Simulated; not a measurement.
# AlCu₃: a line through an energy map

One line of a two-coordinate grid on AlCu3 (Fm-3m, No. 225; 4 atoms in the cell): amplitude of mode 5 (163 cm⁻¹) is varied, at amplitude of mode 4 (163 cm⁻¹) = −0.124 Å.

Computed with an electronic-structure code (DFT PBEsol, scalar-relativistic, plane waves, PAW, unless a step's input says otherwise).

1 further run of the same task is left out (set aside as unsound or not needed). Runs told in other sessions of the task aren't counted.

### Step 1. The system as given

The structure is cubic, space group Fm-3m (No. 225). Conventional cell: a = 5.767 Å, b = 5.767 Å, c = 5.767 Å, α = 90.00°, β = 90.00°, γ = 90.00°. Al (site symmetry m-3m) has 8 Cu at 2.50 Å in its first shell of neighbours. Cu (site symmetry m-3m) is surrounded by 8 Cu at 2.50 Å. Around Cu (site symmetry -43m) lie 4 Al at 2.50 Å and 4 Cu at 2.50 Å.

Coordinates:

```xyz
4
Lattice="0.0000 2.8834 2.8834 2.8834 0.0000 2.8834 2.8834 2.8834 0.0000" Properties=species:S:1:pos:R:3 pbc="T T T"
Al    0.0000    0.0000    0.0000
Cu    2.8834    2.8834    2.8834
Cu    1.4417    1.4417    1.4417
Cu    4.3251    4.3251    4.3251
```

It goes back to an entry of the Materials Project, which need not be the stable form.

This cell was relaxed beforehand with the same method: volume 11.99 Å³/atom, gap on the mesh none (metal).

### Step 2. What is varied

The energy is mapped over two normal modes frozen in (zone-centre modes of the cell shown).

- amplitude of mode 4 (163 cm⁻¹), largest displacement: 11 values from −0.155 to 0.155 Å
- amplitude of mode 5 (163 cm⁻¹), largest displacement: 11 values from −0.155 to 0.155 Å

Nothing else is relaxed (the cell and all other modes fixed). Energies count from the relaxed high-symmetry cell. Points are written as (first, second).

The modes come from a phonon run on the reference cell, made beforehand.

The patterns, per unit of each coordinate (Å):

```csv
atom,x1,y1,z1,x2,y2,z2
Al1,0.000,0.000,0.000,0.000,0.000,0.000
Cu2,0.000,0.000,0.000,0.000,0.000,0.000
Cu3,1.000,0.000,0.000,0.000,1.000,0.000
Cu4,-1.000,0.000,0.000,0.000,-1.000,0.000
```

### Step 3. Grid point (−0.124 Å, −0.124 Å)

input.yaml reads:

```yaml
crystal:
  lattice:
    - [0.0, 2.8833694744, 2.8833694744]
    - [2.8833694744, 0.0, 2.8833694744]
    - [2.8833694744, 2.8833694744, 0.0]
  atoms:
    - { symbol: Al, position: [0.0, 0.0, 0.0] }
    - { symbol: Cu, position: [0.5, 0.5, 0.5] }
    - { symbol: Cu, position: [0.25, 0.25, 0.2069947587] }
    - { symbol: Cu, position: [0.75, 0.75, 0.7930052413] }
basis:
  ecutwfc: 520.0
kpoints:
  mp_grid: { grid: [12, 12, 12] }
hamiltonian:
  xc: pbesol
  pseudopotentials: { kind: paw, paw: { folder: soft_1 } }
scf:
  occupations: { method: gaussian, width: 0.15 }
output:
  forces: true
  stress: true
  eigenvalues: true
```

Started as:

```
$ dft run input.yaml --threads 2 --pin off --max-ram 4096MiB --backend cpu --events-out ev --progress --plain --runs-dir out
```

Standard output (excerpt; [...] marks lines left out):

```text
Warning: <dir> the record states the generating functional pbe (its physics header spells it `PBE`), which answers neither for hamiltonian.xc's functional nor for the pbesol family's — results may be inconsistent (PPs are generated against a specific XC)
[...]
Warning: RAYON_NUM_THREADS=2 ignored (pool sized by the plan → 2); use --threads N
[...]
Pseudopotentials: kind: paw
Pseudopotential: Al, paw, valence charge 3, recommended cutoff 420 eV (normal), <dir>
Pseudopotential: Cu, paw, valence charge 19, recommended cutoff 420 eV (normal), <dir>
Functional definition: PBEsol
[...]
Crystal: 4 atoms, lattice volume = 47.944 Å³
Basis set: ecut = 520 eV, 1243 PW (Γ), exchange–correlation on 64×64×64 points (8 copies of the dense FFT grid, shifted against one another)
Bands: 36, of which v1, the nominal top of the filled ones, is band 30 counted from 1 (29 counted from 0)
Symmetry: 4 space group operations
Space group: C2/m (ITA 12), of the structure as read, at distance tolerance 3.6e-5 Å
k-points: 476 of 1728
[...]
SCF iter   1: F=—  HF=-20296.357707 eV  |F-HF|=—  |Δ(HF+E_count)|=         —  Δρ=3.15e-1  dr2=3.06e1  ethr=3.10e-3  ⟨swp⟩=4.6  Hψ=57426  notcnv=0
[...]
SCF iter  12: F=-20291.412066 eV  HF=-20291.412066 eV  |F-HF|=1.53e-9  |Δ(HF+E_count)|=   8.32e-9  Δρ=1.89e-6  dr2=1.00e-9  ethr=3.17e-11  ⟨swp⟩=3.0  Hψ=47615  notcnv=0
[...]
SCF converged after 12 iterations
Free energy (F): -20291.412066 eV
[...]
E sigma→0 (E₀):  -20291.406392 eV
Entropy (-TS):   -0.011348 eV (-2.837 meV/atom)
Fermi energy:    15.084972 eV
[...]
--- Forces (eV/Å), atoms counted from 1 ---
  atom   1  Al    -0.00000000    -0.00000000     0.00000000
  atom   2  Cu     0.00000000     0.00000000     0.00000000
  atom   3  Cu     0.84863536     0.84863536    -0.02179858
  atom   4  Cu    -0.84863536    -0.84863536     0.02179858
[...]
--- Stress (GPa, compression-positive) ---
        2.813125       2.025171      -0.043842
        2.025171       2.813125      -0.043842
       -0.043842      -0.043842       2.907762
  P = ⅓ Tr σ = 2.8447 GPa (28.447 kbar)
--- Band table (eV; the first three rows and the last of 476) ---
[...]
```

Wall time 19 s (2 threads of Intel Xeon 6975P-C (Granite Rapids), shared host); peak memory 0.99 GiB.

That is 201 meV from the zero.

### Step 4. Changing settings: scf.algorithm density_mixing, chi_scale 0.3, ecutwfc left out

input.yaml: that of step 3 with these lines changed.

```diff
@@ -10,4 +10,2 @@
     - { symbol: Cu, position: [0.75, 0.75, 0.7930052413] }
-basis:
-  ecutwfc: 520.0
 kpoints:
@@ -19,5 +17,7 @@
   occupations: { method: gaussian, width: 0.15 }
+  algorithm: density_mixing
+  initial_density: { chi_scale: 0.3 }
 output:
   forces: true
+  eigenvalues: true
   stress: true
-  eigenvalues: true
```

Started as:

```
$ dft run input.yaml --threads 2 --pin off --max-ram 4096MiB --backend cpu --events-out ev --progress --plain --runs-dir out
```

Standard output (excerpt; [...] marks lines left out):

```text
Warning: <dir> the record states the generating functional pbe (its physics header spells it `PBE`), which answers neither for hamiltonian.xc's functional nor for the pbesol family's — results may be inconsistent (PPs are generated against a specific XC)
[...]
Warning: RAYON_NUM_THREADS=2 ignored (pool sized by the plan → 2); use --threads N
[...]
[... 4 set-up lines as earlier in the session ...]
[...]
Crystal: 4 atoms, lattice volume = 47.944 Å³
Basis set: ecut = 420 eV, 941 PW (Γ), exchange–correlation on 60×60×60 points (8 copies of the dense FFT grid, shifted against one another)
Bands: 36, of which v1, the nominal top of the filled ones, is band 30 counted from 1 (29 counted from 0)
[... 2 set-up lines as earlier in the session ...]
k-points: 476 of 1728
[...]
SCF iter   1: F=—  HF=-20296.784104 eV  |F-HF|=—  |Δ(HF+E_count)|=         —  Δρ=3.25e-1  dr2=3.37e1  ethr=3.10e-3  ⟨swp⟩=4.4  Hψ=56862  notcnv=0
[...]
SCF iter  11: F=-20291.406068 eV  HF=-20291.406068 eV  |F-HF|=6.64e-9  |Δ(HF+E_count)|=   1.80e-8  Δρ=5.18e-6  dr2=8.77e-9  ethr=1.06e-10  ⟨swp⟩=4.0  Hψ=49898  notcnv=0
[...]
SCF converged after 11 iterations
Free energy (F): -20291.406068 eV
[...]
E sigma→0 (E₀):  -20291.400391 eV
Entropy (-TS):   -0.011355 eV (-2.839 meV/atom)
Fermi energy:    15.088336 eV
[...]
--- Forces (eV/Å), atoms counted from 1 ---
  atom   1  Al    -0.00000000    -0.00000000     0.00000000
  atom   2  Cu     0.00000000     0.00000000     0.00000000
  atom   3  Cu     0.84865400     0.84865400    -0.02178138
  atom   4  Cu    -0.84865400    -0.84865400     0.02178138
[...]
--- Stress (GPa, compression-positive) ---
        2.806602       2.026110      -0.045324
        2.026110       2.806602      -0.045324
       -0.045324      -0.045324       2.902066
  P = ⅓ Tr σ = 2.8384 GPa (28.384 kbar)
--- Band table (eV; the first three rows and the last of 476) ---
[...]
```

Run time: 12 s. Hardware: 2 threads of Intel Xeon 6975P-C (Granite Rapids), shared host; peak memory 0.81 GiB.

| run | ending | energy change | pressure (GPa) | gap (eV) | force (eV/Å) | cycles | time |
| --- | --- | --- | --- | --- | --- | --- | --- |
| step 3 | converged | 0 | 2.8 | 0.00 | 1.20 | 12 | 19 s |
| variant | converged | +1.5 meV/atom | 2.8 | 0.00 | 1.20 | 11 | 12 s |

Changing the solver, start and cutoff moves the energy by +1.5 meV/atom. Cost: 11 SCF cycles against 12, 12 s against 19 s.

### Step 5. The run at (−0.124 Å, −0.093 Å)

input.yaml: that of step 3 with these lines changed.

```diff
@@ -8,4 +8,4 @@
     - { symbol: Cu, position: [0.5, 0.5, 0.5] }
-    - { symbol: Cu, position: [0.25, 0.25, 0.2069947587] }
-    - { symbol: Cu, position: [0.75, 0.75, 0.7930052413] }
+    - { symbol: Cu, position: [0.2553756552, 0.2446243448, 0.2123704139] }
+    - { symbol: Cu, position: [0.7446243448, 0.7553756552, 0.7876295861] }
 basis:
```

Started as:

```
$ dft run input.yaml --threads 2 --pin off --max-ram 4096MiB --backend cpu --events-out ev --progress --plain --runs-dir out
```

Standard output (excerpt; [...] marks lines left out):

```text
Warning: <dir> the record states the generating functional pbe (its physics header spells it `PBE`), which answers neither for hamiltonian.xc's functional nor for the pbesol family's — results may be inconsistent (PPs are generated against a specific XC)
[...]
Warning: RAYON_NUM_THREADS=2 ignored (pool sized by the plan → 2); use --threads N
[...]
[... 4 set-up lines as earlier in the session ...]
[...]
Crystal: 4 atoms, lattice volume = 47.944 Å³
Basis set: ecut = 520 eV, 1243 PW (Γ), exchange–correlation on 64×64×64 points (8 copies of the dense FFT grid, shifted against one another)
Bands: 36, of which v1, the nominal top of the filled ones, is band 30 counted from 1 (29 counted from 0)
Symmetry: 2 space group operations
Space group: P-1 (ITA 2), of the structure as read, at distance tolerance 3.6e-5 Å
k-points: 868 of 1728
[...]
SCF iter   1: F=—  HF=-20296.405977 eV  |F-HF|=—  |Δ(HF+E_count)|=         —  Δρ=3.15e-1  dr2=3.06e1  ethr=3.10e-3  ⟨swp⟩=4.6  Hψ=104647  notcnv=0
[...]
SCF iter  11: F=-20291.457350 eV  HF=-20291.457350 eV  |F-HF|=1.37e-8  |Δ(HF+E_count)|=   3.22e-8  Δρ=7.71e-6  dr2=1.80e-8  ethr=5.10e-11  ⟨swp⟩=3.7  Hψ=91312  notcnv=0
[...]
SCF converged after 11 iterations
Free energy (F): -20291.457350 eV
[...]
E sigma→0 (E₀):  -20291.451662 eV
Entropy (-TS):   -0.011376 eV (-2.844 meV/atom)
Fermi energy:    15.078907 eV
[...]
--- Forces (eV/Å), atoms counted from 1 ---
  atom   1  Al     0.00000000     0.00000000     0.00000000
  atom   2  Cu     0.00000000     0.00000000     0.00000000
  atom   3  Cu     0.84308326     0.61572462    -0.01636078
  atom   4  Cu    -0.84308326    -0.61572462     0.01636078
[...]
--- Stress (GPa, compression-positive) ---
        2.219597       1.531347      -0.031795
        1.531347       2.175665      -0.026555
       -0.031795      -0.026555       2.255285
  P = ⅓ Tr σ = 2.2168 GPa (22.168 kbar)
--- Band table (eV; the first three rows and the last of 868) ---
[...]
```

Run time: 34 s. Hardware: 2 threads of Intel Xeon 6975P-C (Granite Rapids), shared host; peak memory 1.5 GiB.

Energy on the map's scale: 156 meV.

### Step 6. Changing settings: xc revpbe, pseudopotentials.kind nc, pseudopotentials.accuracy standard, folder left out

input.yaml: that of step 5 with these lines changed.

```diff
@@ -15,4 +15,4 @@
 hamiltonian:
-  xc: pbesol
-  pseudopotentials: { kind: paw, paw: { folder: soft_1 } }
+  xc: revpbe
+  pseudopotentials: { kind: nc, accuracy: standard }
 scf:
@@ -21,3 +21,3 @@
   forces: true
+  eigenvalues: true
   stress: true
-  eigenvalues: true
```

Started as:

```
$ dft run input.yaml --threads 2 --pin off --max-ram 4096MiB --backend cpu --events-out ev --progress --plain --runs-dir out
```

Standard output (excerpt; [...] marks lines left out):

```text
Warning: basis.ecutwfc = 520 eV is below the records' recommended 1251.723767 eV, and the density's cutoff is lower with it unless basis.ecutrho_ratio is high enough to keep the records' density cutoff: compare with a run at a higher cutoff
Warning: RAYON_NUM_THREADS=2 ignored (pool sized by the plan → 2); use --threads N
[...]
Pseudopotentials: kind: nc
Pseudopotential: Al, nc, valence charge 3, recommended cutoff 544.227725 eV (normal), Al.nc.paw (PseudoDojo's, or run here from an input of PseudoDojo's; its table is named by hamiltonian.pseudopotentials.accuracy)
Pseudopotential: Cu, nc, valence charge 19, recommended cutoff 1251.723767 eV (normal), Cu.nc.paw (PseudoDojo's, or run here from an input of PseudoDojo's; its table is named by hamiltonian.pseudopotentials.accuracy)
Functional definition: revPBE
[...]
Crystal: 4 atoms, lattice volume = 47.944 Å³
Basis set: ecut = 520 eV, 1243 PW (Γ), exchange–correlation on 64×64×64 points (8 copies of the dense FFT grid, shifted against one another)
[...]
[... 2 set-up lines as earlier in the session ...]
k-points: 868 of 1728
[...]
SCF iter   1: F=—  HF=-15378.289956 eV  |F-HF|=—  |Δ(HF+E_count)|=         —  Δρ=9.58e-1  dr2=2.48e2  ethr=3.10e-3  ⟨swp⟩=5.6  Hψ=130727  notcnv=0
[...]
SCF iter   9: F=-15313.072879 eV  HF=-15313.072879 eV  |F-HF|=2.76e-9  |Δ(HF+E_count)|=   2.48e-8  Δρ=3.89e-6  dr2=6.83e-9  ethr=1.67e-10  ⟨swp⟩=10.3  Hψ=137280  notcnv=0
[...]
SCF converged after 9 iterations
Free energy (F): -15313.072879 eV
[...]
E sigma→0 (E₀):  -15313.067368 eV
Entropy (-TS):   -0.011021 eV (-2.755 meV/atom)
Fermi energy:    16.437576 eV
[...]
--- Forces (eV/Å), atoms counted from 1 ---
  atom   1  Al     0.00000000     0.00000000     0.00000000
  atom   2  Cu     0.00000000     0.00000000     0.00000000
  atom   3  Cu     0.90293459    -0.03786498     0.22448969
  atom   4  Cu    -0.90293459     0.03786498    -0.22448969
[...]
--- Stress (GPa, compression-positive) ---
        6.698882      -1.784218      -4.148380
       -1.784218       4.366414      -5.892754
       -4.148380      -5.892754       7.065938
  P = ⅓ Tr σ = 6.0437 GPa (60.437 kbar)
--- Band table (eV; the first three rows and the last of 868) ---
[...]
```

Run time: 24 s. Hardware: 2 threads of Intel Xeon 6975P-C (Granite Rapids), shared host; peak memory 1.2 GiB.

| run | ending | energy change | pressure (GPa) | gap (eV) | force (eV/Å) | cycles | time |
| --- | --- | --- | --- | --- | --- | --- | --- |
| step 5 | converged | - | 2.2 | 0.00 | 1.04 | 11 | 34 s |
| variant | converged | not comparable | 6.0 | 0.00 | 0.93 | 9 | 24 s |

A change of functional and potentials puts the total energy on another scale; the pressure goes from 2.2 to 6.0 GPa and the largest force goes from 1.04 to 0.93 eV/Å. The cutoff is far under what these potentials recommend, so these values carry a basis error that can be large.

(Part 1 of 2 ends here.)
